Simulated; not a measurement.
# TaN: stress in a strained cell, part 2 of 2

TaN is deformed so: equal xx and yy strain of -1 %. What stress and forces result, by LAPW, PAW and all-electron datasets made for the crystal?

DFT PBE; a database cell (COD). «Crystal datasets» are all-electron PAW datasets made for this crystal. Earlier steps stand in the parts before.

## Step 5: All-electron PAW on datasets made for the crystal

The input, input.yaml:

```yaml
crystal:
  lattice:
    - [5.1331492632, 0.0, 0.0]
    - [-2.5665746316, 4.4454376634, 0.0]
    - [0.0, 0.0, 2.908]
  atoms:
    - { symbol: Ta, position: [0.0, 0.0, 0.0] }
    - { symbol: Ta, position: [0.3333333333, 0.6666666667, 0.5] }
    - { symbol: Ta, position: [0.6666666667, 0.3333333333, 0.5] }
    - { symbol: "N", position: [0.5, 0.0, 0.0] }
    - { symbol: "N", position: [0.5, 0.5, 0.0] }
    - { symbol: "N", position: [0.0, 0.5, 0.0] }
kpoints:
  mp_grid: { grid: [5, 5, 8] }
scf:
  occupations: { method: fermi_dirac, width: 0.03 }
hamiltonian:
  xc: pbe
  pseudopotentials: { kind: all_electron, datasets: crystal }
output:
  forces: true
  stress: true
  eigenvalues: true
  efg: { contact_densities: true }
```

On the command line:

```
$ dft run input.yaml --threads 2 --pin off --max-ram 6144MiB --backend cpu --events-out ev --progress --plain --runs-dir out
```

The log of the run:

```text
hamiltonian.pseudopotentials.datasets: crystal makes datasets for this crystal and solves the spheres of its atoms anew in each pass: cutoff 500.0 eV, the density's 2000.0 eV; for an error of 0.50 meV an atom under PBE, 3.0 meV for the cell; an energy difference from a run of another recipe may be off by several times the error for the cell, under r2SCAN by more, where some 0.1 meV an atom stays at smaller errors; N in spheres of 0.847 Å, 5 of its electrons in bands; Ta in spheres of 1.222 Å, 27 of its electrons in bands
band count auto-derived: 64 (N_el = 96.0; filled up to band 48; 58 by the electrons, moments and atoms)
Ta: output.efg is read without spin–orbit coupling, which moves field gradients at and beside such atoms by some per cent and up to a factor of two; PAW files take it under magnetization.noncollinear and magnetization.spin_orbit
Engine: dft
Pseudopotentials: kind: all_electron
Pseudopotential: Ta, paw, valence charge 27, recommended cutoff 500 eV (normal), Koelling and Harmon's equation, gaussian nucleus
Pseudopotential: N, paw, valence charge 5, recommended cutoff 500 eV (normal), Koelling and Harmon's equation, gaussian nucleus
Functional definition: PBE
  parameter kappa = 0.804
  parameter beta = 0.06672455060314922
  exchange = pbe_x(kappa = kappa, mu = beta*pi^2/3)
  correlation = pbe_c(beta = beta)
Crystal: 6 atoms, lattice volume = 66.358 Å³
Basis set: ecut = 500 eV, 1715 PW (Γ), exchange–correlation on 80×80×48 points (8 copies of the dense FFT grid, shifted against one another)
Bands: 64, of which v1, the nominal top of the filled ones, is band 48 counted from 1 (47 counted from 0)
Symmetry: 24 space group operations
Space group: P6/mmm (ITA 191), of the structure as read, at distance tolerance 4.0e-5 Å
k-points: 25 of 200
Non-local potential: Ta, projectors of the file, l = 0: 2, l = 1: 2, l = 2: 1, l = 3: 2
Non-local potential: N, projectors of the file, l = 0: 1, l = 1: 1
PAW form: soft (Blöchl's): semilocal exchange-correlation on the pseudo side does not see the compensation charge
PAW one-centre angular grid: Ta, 590 points (default); XC on its mesh's 1785 points in the sphere
PAW one-centre angular grid: N, 110 points (default); XC on its mesh's 1901 points in the sphere
Initial density: superposition of atomic densities (neutral atoms: chi_scale 0, normalization atom)
Initial wavefunctions: pseudopotential atomic-orbital guess
Functional: x = pbe(κ = 0.804, μ = 0.2195149727645171), c = pbe(β = 0.06672455060314922)
iter 1 solved again at ethr=4.26e-2 eV; its pass at ethr=1.00e-1 eV (dr2=4.09e1 eV) is discarded
SCF iter   1: F=—  HF=-1278192.148063 eV  |F-HF|=—  |Δ(HF+E_count)|=         —  Δρ=2.24e-1  dr2=3.99e1  ethr=4.26e-2  ⟨swp⟩=2.0  Hψ=7580  notcnv=0
preconditioner: auto → Resta (q_TF=auto, 2.901 Å⁻¹)  ε∞=4.4  [insulator: Δε(μ)=0.087 eV  Ē_g=23.381 eV  σ=0.030 eV  W_gap=0.52  n_scr=32 (ndim 8)  ℏωp=43.2 eV  f_vac=0.000  D(μ)=1.77/eV (n_scr^D=8)  ε∞_Penn≈4.4]
iter 2 solved again at ethr=1.74e-3 eV; its pass at ethr=4.16e-2 eV (dr2=1.67e0 eV) is discarded
SCF iter   2: F=—  HF=-1278182.403042 eV  |F-HF|=—  |Δ(HF+E_count)|=    9.75e0  Δρ=5.90e-2  dr2=1.67e0  ethr=1.74e-3  ⟨swp⟩=2.1  Hψ=6974  notcnv=0
SCF iter   3: F=—  HF=-1278181.911884 eV  |F-HF|=—  |Δ(HF+E_count)|=   4.91e-1  Δρ=3.36e-2  dr2=4.38e-1  ethr=1.74e-3  ⟨swp⟩=3.0  Hψ=3332  notcnv=0
SCF iter   4: F=—  HF=-1278181.845229 eV  |F-HF|=—  |Δ(HF+E_count)|=   6.67e-2  Δρ=1.53e-2  dr2=7.79e-2  ethr=4.56e-4  ⟨swp⟩=3.1  Hψ=3733  notcnv=0
SCF iter   5: F=—  HF=-1278181.839521 eV  |F-HF|=—  |Δ(HF+E_count)|=   5.71e-3  Δρ=4.20e-3  dr2=6.85e-3  ethr=8.11e-5  ⟨swp⟩=3.1  Hψ=3826  notcnv=0
SCF iter   6: F=—  HF=-1278181.842667 eV  |F-HF|=—  |Δ(HF+E_count)|=   3.15e-3  Δρ=1.21e-3  dr2=5.71e-4  ethr=7.13e-6  ⟨swp⟩=3.0  Hψ=3136  notcnv=0
SCF iter   7: F=—  HF=-1278181.842411 eV  |F-HF|=—  |Δ(HF+E_count)|=   2.56e-4  Δρ=3.39e-4  dr2=1.17e-4  ethr=5.95e-7  ⟨swp⟩=3.0  Hψ=3679  notcnv=0
SCF iter   8: F=—  HF=-1278181.842398 eV  |F-HF|=—  |Δ(HF+E_count)|=   1.28e-5  Δρ=1.55e-4  dr2=1.21e-5  ethr=1.22e-7  ⟨swp⟩=2.0  Hψ=3274  notcnv=0
SCF iter   9: F=—  HF=-1278181.842355 eV  |F-HF|=—  |Δ(HF+E_count)|=   4.27e-5  Δρ=7.22e-5  dr2=2.39e-6  ethr=1.26e-8  ⟨swp⟩=2.8  Hψ=2837  notcnv=0
SCF iter  10: F=—  HF=-1278181.842356 eV  |F-HF|=—  |Δ(HF+E_count)|=   7.84e-7  Δρ=1.11e-5  dr2=4.97e-8  ethr=2.49e-9  ⟨swp⟩=3.0  Hψ=2932  notcnv=0
SCF iter  11: F=-1278181.842356 eV  HF=-1278181.842356 eV  |F-HF|=2.56e-9  |Δ(HF+E_count)|=   3.03e-9  Δρ=3.13e-6  dr2=5.05e-9  ethr=5.18e-11  ⟨swp⟩=3.0  Hψ=3292  notcnv=0
SCF 1 converged in 11 iterations: F = -1278181.842356 eV  dr2 = 5.05e-9
  Residual-converged pass: ⟨swp⟩=2.1  Hψ=2361  notcnv=0  max |occ|·‖R‖ = 6.2e-6 eV (tolerance 6.7e-6 eV)  dr2=5.05e-9  dr2_onsite=8.64e-9  max |Δocc| = 6.7e-10
SCF converged after 11 iterations
Free energy (F): -1278181.842356 eV
Harris-Foulkes:  -1278181.842356 eV  (|F-HF|=2.56e-9)
Internal energy: -1278181.841068 eV  (E = F + TS)
E sigma→0 (E₀):  -1278181.841712 eV
Entropy (-TS):   -0.001288 eV (-0.215 meV/atom)
Past the cutoff: the bands carry plane waves up to 1.75 times it, of which those up to 1.5 times it add -0.000391 eV an atom, each by itself; the spheres take 0.000211 eV an atom off the energy for waves past 1.75 times it
By the cutoff:   a pressure is off by up to 0.008 GPa (1.2 times the spheres' own share and the shells' term, over an atom's volume, and 0.004 GPa: a bound that held against runs at twice the plane waves)
Past the cutoffs: a stress includes 0.0019 GPa for waves and charges beyond them, in addition to the slope of what the spheres take
In the spheres:  the bands' charges fall short by 3.9e-7 e at most (sound up to 1e-3)
Fermi energy:    25.194859 eV
--- Per-component energies (eV) ---
  The terms above E_closure are by the made datasets' own strengths, without shells solved beside the bands.
--- Forces (eV/Å), atoms counted from 1 ---
  atom   1  Ta     0.00000000    -0.00000000     0.00000000
  atom   2  Ta    -0.00000000    -0.00000000     0.00000000
  atom   3  Ta    -0.00000000     0.00000000     0.00000000
  atom   4  N      0.00000000     0.00000000     0.00000000
  atom   5  N      0.00000000     0.00000000     0.00000000
  atom   6  N     -0.00000000    -0.00000000     0.00000000
  max |Σ_I F_I| component: 1.85e-17 eV/Å
--- Stress (GPa, compression-positive) ---
       17.075782       0.000000       0.000000
       -0.000000      17.075782       0.000000
        0.000000       0.000000      15.948623
  P = ⅓ Tr σ = 16.7001 GPa (167.001 kbar)
--- PAW observables at the nuclei: V_zz in 10²¹ V/m², potentials from the cell's mean, atoms counted from 1 ---
  atom   1  Ta V_zz =   -45.563469   η = 0.0000   by run symmetry: allowed
            electrostatic potential = -14499.981524 V   contact ρ = 8150558.269818 e/Å³
  atom   2  Ta V_zz =   -36.363469   η = 0.0000   by run symmetry: allowed
            electrostatic potential = -14500.007098 V   contact ρ = 8150614.275067 e/Å³
  atom   3  Ta V_zz =   -36.363469   η = 0.0000   by run symmetry: allowed
            electrostatic potential = -14500.007098 V   contact ρ = 8150614.275067 e/Å³
  atom   4  N  V_zz =    +3.101362   η = 0.8005   by run symmetry: allowed
            electrostatic potential = -529.582511 V   contact ρ = 1414.864084 e/Å³
  atom   5  N  V_zz =    +3.101362   η = 0.8005   by run symmetry: allowed
            electrostatic potential = -529.582511 V   contact ρ = 1414.864085 e/Å³
  atom   6  N  V_zz =    +3.101362   η = 0.8005   by run symmetry: allowed
            electrostatic potential = -529.582511 V   contact ρ = 1414.864085 e/Å³
--- Band table (eV; the first three rows and the last of 25) ---
  k-point 0: bands = ["-43.9993", "-43.9440", "-43.6338", "-10.9662", "-10.9662", "-10.5427", "-10.5427", "-10.3379", "-10.1894", "-10.1894", "-10.1826", "-9.4548", "4.2279", "4.2617", "4.2725", "4.2725", "4.2917", "4.2917", "4.2999", "4.3003", "4.3042", "4.3042", "4.3117", "4.3117", "4.3523", "4.3749", "4.4126", "4.4130", "4.5161", "4.5161", "4.5519", "4.5519", "4.6031", "6.5970", "9.9894", "9.9894", "14.7841", "17.9006", "17.9006", "18.8260", "18.8260", "19.4969", "21.9343", "22.2182", "22.2182", "22.6685", "23.1612", "23.9475", "23.9475", "25.9478", "25.9478", "26.6209", "27.4350", "27.4350", "28.5340", "28.5340", "28.5635", "28.8666"]
  k-point 1: bands = ["-43.9922", "-43.9372", "-43.6283", "-10.9424", "-10.9424", "-10.5174", "-10.5174", "-10.4879", "-10.3154", "-10.1877", "-10.1877", "-9.5543", "4.2333", "4.2625", "4.2691", "4.2691", "4.2972", "4.2972", "4.3002", "4.3004", "4.3076", "4.3076", "4.3122", "4.3122", "4.3446", "4.3668", "4.4126", "4.4132", "4.5151", "4.5151", "4.5557", "4.5557", "4.5958", "6.9514", "9.8131", "9.8131", "15.3589", "17.9009", "17.9009", "18.7451", "18.7451", "19.3278", "21.4293", "21.4293", "21.9397", "22.7436", "23.8162", "24.2918", "24.2918", "25.8466", "25.8466", "26.7902", "27.7074", "27.7074", "28.3016", "28.3016", "28.7249", "29.6999"]
  k-point 2: bands = ["-43.9751", "-43.9207", "-43.6150", "-10.8842", "-10.8842", "-10.8344", "-10.6250", "-10.4516", "-10.4516", "-10.1880", "-10.1880", "-9.7884", "4.2426", "4.2590", "4.2590", "4.2645", "4.3006", "4.3009", "4.3022", "4.3022", "4.3129", "4.3129", "4.3270", "4.3276", "4.3276", "4.3490", "4.4125", "4.4136", "4.5126", "4.5126", "4.5649", "4.5649", "4.5790", "7.8664", "9.3957", "9.3957", "16.8652", "17.7018", "17.7018", "18.1941", "18.6505", "18.6505", "20.6440", "20.6440", "22.9328", "23.1005", "24.3881", "24.3881", "25.0498", "25.0498", "25.5167", "27.2470", "28.2828", "28.2828", "28.7788", "28.7788", "29.1427", "31.0832"]
  k-point 24: bands = ["-43.9296", "-43.9186", "-43.5962", "-11.2133", "-11.1482", "-10.8562", "-10.6380", "-10.5067", "-10.2882", "-10.2083", "-10.1937", "-10.0819", "4.2344", "4.2580", "4.2713", "4.2716", "4.2801", "4.2816", "4.2871", "4.3020", "4.3200", "4.3226", "4.3381", "4.3445", "4.3479", "4.3533", "4.4125", "4.4143", "4.5088", "4.5090", "4.5581", "4.5774", "4.5775", "8.7519", "9.1361", "9.3738", "16.8693", "17.5272", "17.8144", "17.9090", "18.4850", "18.6903", "19.3003", "21.2702", "21.6034", "22.2080", "23.1877", "23.2984", "27.0735", "27.3160", "28.2110", "28.2375", "28.4741", "28.9870", "29.2407", "29.6202", "31.4571", "31.6892"]
```

Wall time 28 s (2 threads of Arm Neoverse V1, shared host); peak memory 0.97 GiB.

Result: pressure 16.70 GPa; no gap; Vzz Ta1 -45.6 (η = 0.00), Ta2 -36.4 (η = 0.00), N4 3.10 (η = 0.80) (10²¹ V/m²).

## Step 6: Stress and forces compared

Stress (GPa, compression positive):

```
          method     xx     yy     zz    yz    xz    xy
            LAPW  17.08  17.08  15.95  0.00  0.00  0.00
             PAW  17.04  17.04  16.03  0.00  0.00  0.00
crystal datasets  17.08  17.08  15.95  0.00  0.00  0.00
```

| method | pressure (GPa) | Vzz Ta1 (10²¹ V/m²) | Vzz Ta2 (10²¹ V/m²) | Vzz N4 (10²¹ V/m²) | SCF cycles, all passes |
| --- | --- | --- | --- | --- | --- |
| LAPW | 16.70 | – | – | – | 13 |
| PAW | 16.70 | -45.65 | -39.15 | 3.07 | 7 |
| crystal datasets | 16.70 | -45.56 | -36.36 | 3.10 | 11 |

## Step 7: Summary of results

This closing draws on all 2 parts.

| quantity | value |
| --- | --- |
| pressure | LAPW 16.70, PAW 16.70, crystal datasets 16.70 GPa |
| largest shear or deviatoric stress (LAPW) | 0.75 GPa |

**Reading.** The largest part of the stress beyond the pressure is 0.75 GPa in size, in the zz component; the atoms are carried along and not relaxed. No run of the undeformed cell stands beside it, so the pressure holds what the given cell had before the change. PAW: stress within 0.08 GPa of LAPW. Crystal datasets: stress within 0.01 GPa of LAPW. Spin-orbit coupling is left out, though the cell holds Ta; in elements this heavy it can shift bands and gaps by tenths of an eV.
